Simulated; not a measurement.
# SiNi3: field gradients as cell or settings change, part 2 of 4

Aim: follow the field gradients at the nuclei of SiNi3 through further changes. The cell is an entry of the Crystallography Open Database (COD). Its positions were relaxed in an earlier run. Planned: z stretched by -2 %, ions relaxed; z stretched by -1 %, ions relaxed; z stretched by +1 %, ions relaxed; z stretched by +2 %, ions relaxed.

DFT, PBE, plane-wave PAW, default files, scalar-relativistic, frozen cores. Earlier steps stand in the parts before.

## Step 3: Z stretched by -1 %, ions relaxed

File input.yaml:

```yaml
crystal:
  lattice:
    - [3.5511, 0.0, 0.0]
    - [0.0, 3.5511, 0.0]
    - [0.0, 0.0, 3.515589]
  atoms:
    - { symbol: Si, position: [0.0, 0.0, 0.0] }
    - { symbol: Ni, position: [0.0, 0.5, 0.5], spin: 1.5 }
    - { symbol: Ni, position: [0.5, 0.0, 0.5], spin: 1.5 }
    - { symbol: Ni, position: [0.5, 0.5, 0.0], spin: 1.5 }
magnetization:
  spin_polarized: true
kpoints:
  mp_grid: { grid: [13, 13, 13] }
scf:
  occupations: { method: fermi_dirac, width: 0.05 }
hamiltonian:
  xc: pbe
  pseudopotentials: { kind: paw, frozen_core: stored }
output:
  forces: true
  stress: true
  populations: true
  efg: { quadrupole_moments_barn: { Ni: 0.162 } }
relax:
  f_tol: 0.02
  max_steps: 60
```

Started as:

```console
$ dft run input.yaml --threads 1 --pin off --max-ram 3072MiB --backend cpu --events-out ev --progress --plain --runs-dir out
```

Log:

```text
Warning: output.stress: scf.convergence.dr2_threshold = 1e-7 eV (the SCF's general default) is looser than the 4e-10 eV advised for a printed stress (1e-10 eV for each atom of the cell: 4). What an SCF threshold leaves in a stress goes as its square root, and in the free energy as the threshold itself, and one threshold admits the most on a small cell: of the crystals measured, under no hybrid functional and no lock of the moments, on runs that ended without the residual-converged pass, on stresses that held no estimate of that error, the worst erred by over 100 MPa in a component at 1e-7 eV an atom and by under 5 at 1e-10. Every solve of this run answers to scf.convergence.dr2_threshold, and the tensor of one is reported: a single SCF on the reported geometry and on this run's grids (its basis.xc_grid and basis.ecutrho_ratio typed), with scf.convergence.dr2_threshold at 4e-10 eV or tighter, prints it and tightens no other solve. Else set scf.convergence.dr2_threshold to 4e-10 eV or tighter. The threshold is an SCF's pass mark: one that does not reach it within its budget of iterations ends unconverged, or closes short of it on a stop that the run arms, and scf.convergence.dr2_threshold's page says what that costs each kind of run
Warning: RAYON_NUM_THREADS=1 ignored (pool sized by the plan → 1); use --threads N
Engine: dft, x86_64-unknown-linux-gnu
Pseudopotentials: kind: paw
Pseudopotential: Si, paw, valence charge 4, recommended cutoff 420 eV (normal), Si.paw
Pseudopotential: Ni, paw, valence charge 18, recommended cutoff 420 eV (normal), Ni.paw
Functional definition: PBE
  parameter kappa = 0.804
  parameter beta = 0.06672455060314922
  exchange = pbe_x(kappa = kappa, mu = beta*pi^2/3)
  correlation = pbe_c(beta = beta)
Crystal: 4 atoms, lattice volume = 44.333 Å³
Basis set: ecut = 420 eV, 879 PW (Γ), exchange–correlation on 48×48×48 points (8 copies of the dense FFT grid, shifted against one another)
Bands: 38, of which v1, the nominal top of the filled ones, is band 29 counted from 1 (28 counted from 0)
Symmetry: 16 space group operations
Space group: P4/mmm (ITA 123), of the structure as read, at distance tolerance 3.5e-5 Å
Magnetic group: BNS 123.339 (UNI 999), of the structure as read, at distance tolerance 3.5e-5 Å
k-points: 196 of 2197
Non-local potential: Si, projectors of the file, l = 0: 2, l = 1: 2, l = 2: 2
Non-local potential: Ni, projectors of the file, l = 0: 3, l = 1: 2, l = 2: 3, l = 3: 1
PAW form: soft (Blöchl's): semilocal exchange-correlation on the pseudo side does not see the compensation charge
PAW one-centre angular grid: Si, 110 points (default); XC on 64 Gauss nodes
PAW one-centre angular grid: Ni, 590 points (default); XC on 64 Gauss nodes
Initial density: superposition of atomic densities (chi_scale 0.1, normalization cell)
Starting moments: Σ|m| = 4.5 μB on 3 of 4 sites
Initial wavefunctions: pseudopotential atomic-orbital guess
Functional: x = pbe(κ = 0.804, μ = 0.2195149727645171), c = pbe(β = 0.06672455060314922)
iter 1 solved again at ethr=3.01e-3 eV; its pass at ethr=3.10e-3 eV (dr2=1.75e0 eV) is discarded
SCF iter   1: F=—  HF=-18152.538596 eV  |F-HF|=—  |Δ(HF+E_count)|=         —  Δρ=7.80e-2 (↑7.80e-2 ↓3.43e-2)  dr2=1.76e0  dr2_m=8.08e-1  M=2.747 μB ∫|m|=3.236 μB  β_m=0.30  ethr=3.01e-3  ⟨swp⟩=1.0  Hψ=71477  notcnv=0
Mixer restart at iter 1: flushing history
preconditioner: auto → Kerker (q_TF=auto, 2.853 Å⁻¹)  [metal: Δε(μ)=0.004 eV  Ē_g=9.000 eV  σ=0.050 eV  W_gap=0.02  n_scr=18 (ndim 8)  ℏωp=32.5 eV  f_vac=0.000  D(μ)=3.24/eV (n_scr^D=32)]
spin=Collinear: Kerker preconditioning applied to the charge; magnetization (m = ρ↑ − ρ↓) channel mixes plain (no charge-response kernel on spin).
SCF iter   2: F=—  HF=-18152.479484 eV  |F-HF|=—  |Δ(HF+E_count)|=   5.91e-2  Δρ=6.12e-2 (↑3.94e-2 ↓6.12e-2)  dr2=3.30e-1  dr2_m=9.44e-1  M=2.329 μB ∫|m|=2.853 μB  β_m=0.42  ethr=3.01e-3  ⟨swp⟩=2.0  Hψ=22909  notcnv=0
SCF iter   3: F=—  HF=-18154.304794 eV  |F-HF|=—  |Δ(HF+E_count)|=    1.83e0  Δρ=6.09e-2 (↑3.33e-2 ↓6.09e-2)  dr2=4.57e-1  dr2_m=8.56e-1  M=1.938 μB ∫|m|=2.494 μB  β_m=0.23  ethr=5.69e-4  ⟨swp⟩=2.5  Hψ=25766  notcnv=0  defer=819
SCF iter   4: F=—  HF=-18155.331682 eV  |F-HF|=—  |Δ(HF+E_count)|=    1.03e0  Δρ=4.57e-2 (↑3.17e-2 ↓4.57e-2)  dr2=2.27e-1  dr2_m=5.85e-1  M=1.710 μB ∫|m|=2.225 μB  β_m=0.45  ethr=5.69e-4  ⟨swp⟩=2.8  Hψ=23319  notcnv=0  defer=819
SCF iter   5: F=—  HF=-18156.767172 eV  |F-HF|=—  |Δ(HF+E_count)|=         —  Δρ=9.48e-2 (↑9.48e-2 ↓5.78e-2)  dr2=4.34e-1  dr2_m=2.35e0  M=0.143 μB ∫|m|=0.319 μB  β_m=1.00  ethr=3.91e-4  ⟨swp⟩=3.2  Hψ=27807  notcnv=0  defer=792
Mixer restart at iter 5: flushing history
SCF iter   6: F=—  HF=-18157.207528 eV  |F-HF|=—  |Δ(HF+E_count)|=   4.40e-1  Δρ=5.95e-2 (↑4.47e-2 ↓5.95e-2)  dr2=2.89e0  dr2_m=2.30e-2  M=0.060 μB ∫|m|=0.136 μB  β_m=0.86  ethr=8.62e-5  ⟨swp⟩=3.3  Hψ=35683  notcnv=0  defer=811
SCF iter   7: F=—  HF=-18159.043690 eV  |F-HF|=—  |Δ(HF+E_count)|=    1.84e0  Δρ=8.59e-2 (↑8.59e-2 ↓8.02e-2)  dr2=6.25e0  dr2_m=3.51e-3  M=0.049 μB ∫|m|=0.086 μB  β_m=0.58  ethr=8.62e-5  ⟨swp⟩=4.1  Hψ=47848  notcnv=0  defer=800  recentre
SCF iter   8: F=—  HF=-18156.795677 eV  |F-HF|=—  |Δ(HF+E_count)|=    2.25e0  Δρ=1.24e-2 (↑5.24e-3 ↓1.24e-2)  dr2=1.21e-1  dr2_m=6.00e-3  M=0.040 μB ∫|m|=0.081 μB  β_m=0.80  ethr=8.62e-5  ⟨swp⟩=4.5  Hψ=46151  notcnv=0  defer=773
SCF iter   9: F=—  HF=-18156.789335 eV  |F-HF|=—  |Δ(HF+E_count)|=   6.34e-3  Δρ=6.98e-3 (↑6.98e-3 ↓6.78e-3)  dr2=5.12e-2  dr2_m=1.11e-4  M=0.008 μB ∫|m|=0.014 μB  β_m=0.58  ethr=8.62e-5  ⟨swp⟩=3.0  Hψ=28024  notcnv=0  defer=795
SCF iter  10: F=—  HF=-18156.781722 eV  |F-HF|=—  |Δ(HF+E_count)|=   7.61e-3  Δρ=2.92e-3 (↑2.92e-3 ↓2.13e-3)  dr2=5.32e-3  dr2_m=8.32e-5  M=0.007 μB ∫|m|=0.012 μB  β_m=0.79  ethr=8.62e-5  ⟨swp⟩=2.0  Hψ=22368  notcnv=0  defer=795
SCF iter  11: F=—  HF=-18156.786360 eV  |F-HF|=—  |Δ(HF+E_count)|=   4.64e-3  Δρ=1.52e-3 (↑1.52e-3 ↓7.11e-4)  dr2=1.09e-3  dr2_m=1.26e-4  M=0.008 μB ∫|m|=0.015 μB  β_m=0.86  ethr=9.17e-6  ⟨swp⟩=2.0  Hψ=23236  notcnv=0  defer=795
SCF iter  12: F=—  HF=-18156.786082 eV  |F-HF|=—  |Δ(HF+E_count)|=   2.78e-4  Δρ=2.56e-4 (↑2.56e-4 ↓2.01e-4)  dr2=3.38e-5  dr2_m=1.10e-5  M=0.002 μB ∫|m|=0.004 μB  β_m=0.93  ethr=1.88e-6  ⟨swp⟩=2.0  Hψ=20795  notcnv=0  defer=795
SCF iter  13: F=—  HF=-18156.786072 eV  |F-HF|=—  |Δ(HF+E_count)|=   9.76e-6  Δρ=1.16e-4 (↑1.16e-4 ↓9.35e-5)  dr2=1.83e-5  dr2_m=6.61e-8  M=0.000 μB ∫|m|=0.000 μB  β_m=0.96  ethr=5.83e-8  ⟨swp⟩=2.0  Hψ=22090  notcnv=0  defer=795
SCF iter  14: F=—  HF=-18156.786069 eV  |F-HF|=—  |Δ(HF+E_count)|=   2.90e-6  Δρ=5.37e-5 (↑4.82e-5 ↓5.37e-5)  dr2=3.23e-6  dr2_m=1.36e-8  M=0.000 μB ∫|m|=0.000 μB  β_m=0.98  ethr=3.15e-8  ⟨swp⟩=2.0  Hψ=19475  notcnv=0  defer=795
SCF iter  15: F=—  HF=-18156.786069 eV  |F-HF|=—  |Δ(HF+E_count)|=   2.01e-7  Δρ=2.24e-5 (↑2.24e-5 ↓2.22e-5)  dr2=6.58e-7  dr2_m=1.14e-9  M=0.000 μB ∫|m|=0.000 μB  β_m=0.84  ethr=5.57e-9  ⟨swp⟩=2.2  Hψ=18570  notcnv=0  defer=795
SCF iter  16: F=—  HF=-18156.786069 eV  |F-HF|=—  |Δ(HF+E_count)|=   9.92e-8  Δρ=3.73e-6 (↑3.70e-6 ↓3.73e-6)  dr2=1.50e-8  dr2_m=1.46e-10  M=0.000 μB ∫|m|=0.000 μB  β_m=0.92  ethr=1.13e-9  ⟨swp⟩=2.2  Hψ=17953  notcnv=0  defer=795
SCF iter  17: F=—  HF=-18156.786069 eV  |F-HF|=—  |Δ(HF+E_count)|=   5.33e-9  Δρ=1.92e-6 (↑1.52e-6 ↓1.92e-6)  dr2=3.69e-9  dr2_m=6.57e-11  M=0.000 μB ∫|m|=0.000 μB  β_m=0.96  ethr=2.58e-11  ⟨swp⟩=2.4  Hψ=22833  notcnv=0  defer=795
SCF iter  18: F=-18156.786069 eV  HF=-18156.786069 eV  |F-HF|=3.13e-10  |Δ(HF+E_count)|=  6.55e-11  Δρ=4.95e-7 (↑4.81e-7 ↓4.95e-7)  dr2=3.72e-10  dr2_m=8.28e-14  M=0.000 μB ∫|m|=0.000 μB  ethr=6.37e-12  ⟨swp⟩=1.9  Hψ=39247  notcnv=0
WARN: the starting moments were not kept: the SCF closed with an absolute magnetisation of 8.5e-7 μB, where they sum to 4.5 μB in size (3 sites). That is at most 0.1 of that sum. Measured as dr2_m measures the in/out step, that magnetisation stands 5.2e-13 eV from none, at or under the dr2_threshold of 1.0e-7 eV: it is no larger than a step whose dr2_m would equal this threshold. The system may hold no moment; this SCF shows only that its start led to no more than that. To try another start: raise the starting moments (crystal.atoms[].spin, magnetization.per_species, magnetization.initial_magnetization, or on a non-collinear deck that types none of these the spinor_matrix: blocks that start its atoms; where the total moment is fixed, keep their sum and leave initial_magnetization as it is; typed ones take the place of any that the run laid by itself, positive ones on a crystal's lanthanoids without a Hubbard term where scf.initial_density.shell_occupations: [] is typed) or, if the notice of its spin-set hold's release reads "site moments contracting" or "site moments show no strong build", lengthen the hold (scf.mixing.spin_hold: { on: { confirm: 4 } }). Each may lead to a state that holds a moment. A second SCF, from the converged charge density, with the starting moments and any scf.initial_density.shell_occupations laid on it anew, would have followed, and was not run: the deck does not ask for one (magnetization.retry_lost_moments is false, the default). To let it run, set magnetization.retry_lost_moments: true and run the deck again, where that key's refused combinations let it; where memory then withholds it, that run's warning says so.
SCF 1 converged in 18 iterations: F = -18156.786069 eV  dr2 = 3.72e-10
relax step   1: F+E_penalty+E_count = -18156.78606895 eV  Δ(F+E_penalty+E_count) = +0.000e0 eV  max|allowed force component| = 4.595e-29 eV/Å  Δτ_max = 0.0000 Å  (18 SCF iters, accepted)
NSCF: frozen V_eff on 196 k-points
the band table was solved once a step of the walk had ended and its energy, with any forces and stress, was formed, with the checks that follow a solve (60506 applications of the Hamiltonian). They found nothing against the state; the energy, forces and stress were not computed again (output.eigenvalues in the input reference)
SCF converged after 18 iterations
Magnetization: 0.0000 μB (29.0000 up, 29.0000 down)
Absolute magnetization: 0.0000 μB (∫|ρ↑−ρ↓|, with the PAW one-centre terms)
Spin contamination: 0.0000 ħ² per cell (⟨S²⟩ above its minimum at these occupations)
Per-site moments (μB) at R_I (Å): [(-2.9110417278713847e-8, 1.030624403049345), (1.8373559842554014e-7, 1.030624403049345), (1.837355979845119e-7, 1.030624403049345), (2.886343541793245e-7, 1.030624403049345)]
Free energy (F): -18156.786069 eV
Harris-Foulkes:  -18156.786069 eV  (|F-HF|=3.13e-10)
Internal energy: -18156.768691 eV  (E = F + TS)
E sigma→0 (E₀):  -18156.777380 eV
Entropy (-TS):   -0.017378 eV (-4.344 meV/atom)
Fermi energy:    16.915904 eV
--- Per-component energies (eV) ---
  E_band       = -875.279208
  E_kinetic    = 893.392828
  E_local      = -11756.627106  (includes V_loc(G=0)·N_el)
  E_nonlocal   = 1932.681543
  E_hartree    = 5008.662766
  E_xc         = -311.976175
  E_vxc        = -378.135261  (∫ρ·V_xc dr)
  E_paw        = -5404.708909  (= ΣΔE_a)
  E_vpaw       = -1583.918067  (= ΣTr[D̂ρ^β])
  E_aug_tail   = 0.001382  (compensation charges beyond the density's cutoff)
  E_ewald      = -8518.195020
  E_smearing   = -0.017378  (= −TS)
  E_closure    = -0.000000  (closes the sum)
  Σ components = -18156.786069   (vs F -18156.786069, Δ=0.00e0)
--- Forces (eV/Å), atoms counted from 1 ---
  atom   1  Si    -0.00000000    -0.00000000     0.00000000
  atom   2  Ni     0.00000000    -0.00000000     0.00000000
  atom   3  Ni     0.00000000     0.00000000     0.00000000
  atom   4  Ni     0.00000000    -0.00000000     0.00000000
  max |Σ_I F_I| component: 1.44e-28 eV/Å
--- Stress (GPa, compression-positive) ---
       -6.059619       0.000000       0.000000
        0.000000      -6.059619       0.000000
        0.000000       0.000000      -4.623623
  P = ⅓ Tr σ = -5.5810 GPa (-55.810 kbar)
--- PAW observables at the nuclei: V_zz in 10²¹ V/m², potentials from the cell's mean, atoms counted from 1 ---
  atom   1  Si V_zz =    -0.050626   η = 0.0000   by run symmetry: allowed
            electrostatic potential = -1367.163571 V   contact ρ = 12810.359973 e/Å³   contact ρ_s (e/Å³): all electrons -0.000000, valence -0.000000
  atom   2  Ni V_zz =    -4.315461   η = 0.0296   by run symmetry: allowed   C_q = -16.9043 MHz
            electrostatic potential = -3575.321067 V   contact ρ = 130403.667260 e/Å³   contact ρ_s (e/Å³): all electrons -0.000001, valence -0.000001
  atom   3  Ni V_zz =    -4.315461   η = 0.0296   by run symmetry: allowed   C_q = -16.9043 MHz
            electrostatic potential = -3575.321067 V   contact ρ = 130403.667260 e/Å³   contact ρ_s (e/Å³): all electrons -0.000001, valence -0.000001
  atom   4  Ni V_zz =    -4.367647   η = 0.0000   by run symmetry: allowed   C_q = -17.1087 MHz
            electrostatic potential = -3575.338366 V   contact ρ = 130403.550509 e/Å³   contact ρ_s (e/Å³): all electrons -0.000001, valence +0.000000
--- Band table (eV; the first three rows and the last of 392) ---
  k-point 0 ↑: bands = ["-86.2232", "-86.1963", "-86.1823", "-46.6908", "-46.6870", "-46.6870", "-46.6439", "-46.6340", "-46.6340", "-46.4888", "-46.4888", "-46.4766", "5.1372", "12.1520", "12.9773", "12.9899", "13.4816", "13.4925", "13.4925", "15.4008", "15.4008", "15.4476", "15.9367", "15.9367", "16.1255", "16.2792", "16.3313", "16.6253", "16.9102", "16.9520", "16.9520", "21.4330", "23.0063", "23.1347", "27.1624", "27.1624", "27.2607", "30.5425"]
  k-point 1 ↑: bands = ["-86.2228", "-86.1963", "-86.1827", "-46.6896", "-46.6861", "-46.6861", "-46.6440", "-46.6340", "-46.6340", "-46.4896", "-46.4896", "-46.4780", "5.2062", "12.1693", "12.8888", "13.0264", "13.4842", "13.4842", "13.5018", "15.2338", "15.2338", "15.4258", "15.8808", "16.0540", "16.0540", "16.2810", "16.3518", "16.5977", "16.9103", "17.0650", "17.0650", "21.5906", "22.9962", "23.3777", "26.9717", "26.9717", "27.0742", "29.6347"]
  k-point 2 ↑: bands = ["-86.2219", "-86.1963", "-86.1836", "-46.6861", "-46.6837", "-46.6837", "-46.6442", "-46.6343", "-46.6343", "-46.4918", "-46.4918", "-46.4821", "5.4108", "12.1177", "12.6553", "13.1689", "13.4561", "13.4561", "13.5602", "14.9919", "14.9919", "15.3626", "15.4806", "16.1127", "16.1127", "16.2841", "16.2920", "16.5169", "16.9105", "17.4471", "17.4471", "21.8016", "22.9661", "24.1231", "26.2789", "26.2789", "26.6933", "29.3097"]
  k-point 195 ↓: bands = ["-86.2064", "-86.2061", "-86.1890", "-46.7137", "-46.7078", "-46.7077", "-46.6323", "-46.5987", "-46.5852", "-46.5851", "-46.4628", "-46.4484", "8.8574", "12.4362", "12.6798", "12.6817", "13.2893", "13.3195", "13.4449", "14.7571", "14.7900", "14.8092", "15.4896", "15.5278", "15.5439", "15.7032", "15.7556", "16.4069", "16.7071", "16.7168", "16.7343", "18.0855", "20.7786", "20.8121", "21.0587", "32.1967", "32.3468", "33.2148"]
--- Relaxed structure (1 steps of the walk, 1 accepted, 0 SCFs on fresh bases) ---
  F+E_penalty+E_count = -18156.78606895 eV   max|allowed force component| = 4.595e-29 eV/Å
  atoms:
    - { symbol: Si, position: [0.0, 0.0, 0.0] }
    - { symbol: Ni, position: [0.0, 0.5, 0.49999999999999994] }
    - { symbol: Ni, position: [0.5, 0.0, 0.49999999999999994] }
    - { symbol: Ni, position: [0.5, 0.5, 0.0] }
--- Löwdin populations: 4 sites ---
  site symbol       q [e]    m [muB]
     0     Si      4.4156    -0.0000
     1     Ni     17.6312     0.0000
     2     Ni     17.6312     0.0000
     3     Ni     17.6329     0.0000
  spilling = 0.011881 (of n_electrons = 58.000000)
```

Wall time 2.9 min (1 thread of Intel Xeon at 2.50GHz (Skylake/Cascade Lake), shared host); peak memory 0.86 GiB.

No atom moved: the forces were under the tolerance from the start.

The run ends with no gap over 0.1 eV on the mesh, largest force 0.000 eV/Å, pressure -5.6 GPa.

Against step 2 (V_zz in 10²¹ V/m²):

```csv
site,atoms,"V_zz, step 2","V_zz, step 3","η, step 2","η, step 3"
Si,1,-0.071,-0.051,0.00,0.00
Ni2,"2, 3",-4.36,-4.32,0.06,0.03
Ni4,4,-4.46,-4.37,0.00,0.00
```

The sizes of the gradients above 0.15 moved by 2.0 % at Ni4 (-4.456 to -4.368). With rigid cores the core electrons don't respond to the crystal's field.

[end of part 2 of 4]
